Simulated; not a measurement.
# Be4InCu (F-43m): test of the smearing width

How much does the smearing width move the energy of Be4InCu (F-43m)? Aim: a test of the smearing width, for Be4InCu (F-43m), run from a script.

Program: the Python package of the program. Level of theory: DFT PBE, plane waves, PAW. These are calculated values, not measurements.

## 1. Starting point

It takes space group F-43m (No. 216, cubic). The conventional cell has a = 6.384 Å, b = 6.384 Å, c = 6.384 Å, α = 90.00°, β = 90.00°, γ = 90.00°. Be (site symmetry 3m) is surrounded by 6 Be at 2.23 to 2.28 Å. Around In (site symmetry -43m) lie 12 Be at 2.65 Å and 4 Cu at 2.76 Å. Cu (site symmetry -43m) is surrounded by 12 Be at 2.64 Å and 4 In at 2.76 Å.

The script holds or builds the structure itself.

## 2. The script

File be4incu_smear.py:

```python
# -*- coding: utf-8 -*-
"""How the energy of Be4InCu depends on the smearing."""

import warnings

import dft as az
import matplotlib.pyplot as plt

warnings.simplefilter("ignore", az.DeckWarning)

structure = (
    az.Lattice.fcc(6.38408)
    .space_group(216)
    .atom("Be", (0.3763, 0.1237, 0.8763))
    .atom("In", (0.0, 0.0, 0.0))
    .atom("Cu", (0.25, 0.25, 0.25))
    .primitive()
)

base = (
    structure.calculation()
    .functional("pbe")
    .kpoints(6, 6, 6, center="gamma")
    .stress()
)

rows = []
for value in [0.3, 0.2, 0.1, 0.05]:
    r = base.occupations("methfessel_paxton", width=value).run(threads=1, pin="off").report
    rows.append((value, r["free_energy_ev"] / len(r["lattice"]["sites"]), r["n_iterations"], sum(r["stress_gpa"][i][i] for i in range(3)) / 3, r["n_kpoints"]))

print("  width (eV)   F/atom (eV)    iterations       P (GPa)      k-points")
for row in rows:
    print(f"{str(row[0]):>12s}  {row[1]:12.5f}  {row[2]:12d}  {row[3]:12.3f}  {row[4]:12d}")

# differences from the last row
for row in rows[:-1]:
    shift = 1000 * (row[1] - rows[-1][1])
    print(f"{row[0]}: {shift:+.2f} meV/atom" + ("  (within 5 meV)" if abs(shift) < 5 else ""))
plt.figure(figsize=(4.5, 3))
plt.plot([str(row[0]) for row in rows], [1000 * (row[1] - rows[-1][1]) for row in rows], "o-")
plt.xlabel("width (eV)")
plt.ylabel("F - F(last) (meV/atom)")
plt.tight_layout()
plt.savefig("smear.png", dpi=100)
```

## 3. The input behind the calls

The engine receives this input (first run):

```yaml
crystal:
  lattice:
    bravais: fcc
    a: 6.38408
  space_group: 216
  atoms:
    - { symbol: Be, position: [0.3763, 0.1237, 0.8763] }
    - { symbol: In, position: [0.0, 0.0, 0.0] }
    - { symbol: Cu, position: [0.25, 0.25, 0.25] }
  reduce_to_primitive: true
kpoints:
  mp_grid:
    grid: [6, 6, 6]
    shift: [0.0, 0.0, 0.0]
hamiltonian:
  xc: pbe
scf:
  occupations:
    method: methfessel_paxton
    width: 0.3
output:
  stress: true
```

## 4. Running it

The run is started by

```
$ python be4incu_smear.py
```

The log of the run:

```text
  width (eV)   F/atom (eV)    iterations       P (GPa)      k-points
         0.3   -2098.84187             6         0.639            16
         0.2   -2098.84260             6         0.574            16
         0.1   -2098.84289             6         0.555            16
        0.05   -2098.84283             6         0.584            16
0.3: +0.96 meV/atom  (within 5 meV)
0.2: +0.24 meV/atom  (within 5 meV)
0.1: -0.06 meV/atom  (within 5 meV)
```

Run time: 6.1 s. Hardware: 1 thread, shared host.

## 5. What changed from run to run

The engine's inputs for the other runs:

Run 2, against run 1:

```diff
@@ -20 +20 @@
-    width: 0.3
+    width: 0.2
```

Run 3, against run 1:

```diff
@@ -20 +20 @@
-    width: 0.3
+    width: 0.1
```

Run 4, against run 1:

```diff
@@ -20 +20 @@
-    width: 0.3
+    width: 0.05
```

Lines on the test bed's own set-up are left out of the output.

A comment line of the script is reworded here; the code is as run.

## 6. The engine's runs

One row for each of the 4 runs:

| run | width (eV) | energy from run 4 (meV/atom) | the same at zero width (meV/atom) | pressure (GPa) | SCF cycles | CPU time (s) |
| --- | --- | --- | --- | --- | --- | --- |
| 1 | 0.3 | 0.96 | 0.40 | 0.64 | 6 | 1.3 |
| 2 | 0.2 | 0.24 | -0.08 | 0.57 | 6 | 1.4 |
| 3 | 0.1 | -0.06 | -0.10 | 0.56 | 6 | 1.1 |
| 4 | 0.05 | 0.00 | 0.00 | 0.58 | 6 | 1.1 |

Energies are free energies F = E - TS of the smeared occupations. 

## 7. Results

| quantity | value |
| --- | --- |
| runs compared | 4 |
| last run but one, from the last | -0.06 meV/atom |
| within 5 meV/atom of the last run from | 0.3 |

**Reading.** Going from 0.05 to 0.3 eV changes F by +1.0 meV an atom. This scheme is built to cancel the term in the square of the width, so the shifts stay small and are partly the mesh's error. The pressure moves from 0.58 to 0.64 GPa. What to keep in mind:
- The mesh is modest for a metal, so energies can be off by several to tens of meV an atom and pressures by half a GPa or more; differences at equal mesh fare better.
- The narrowest width needs the finest mesh, so the last row is no converged reference.
- Pressure is positive in compression.
- The structure comes from a database of computed cells and needn't be a stable or known phase.
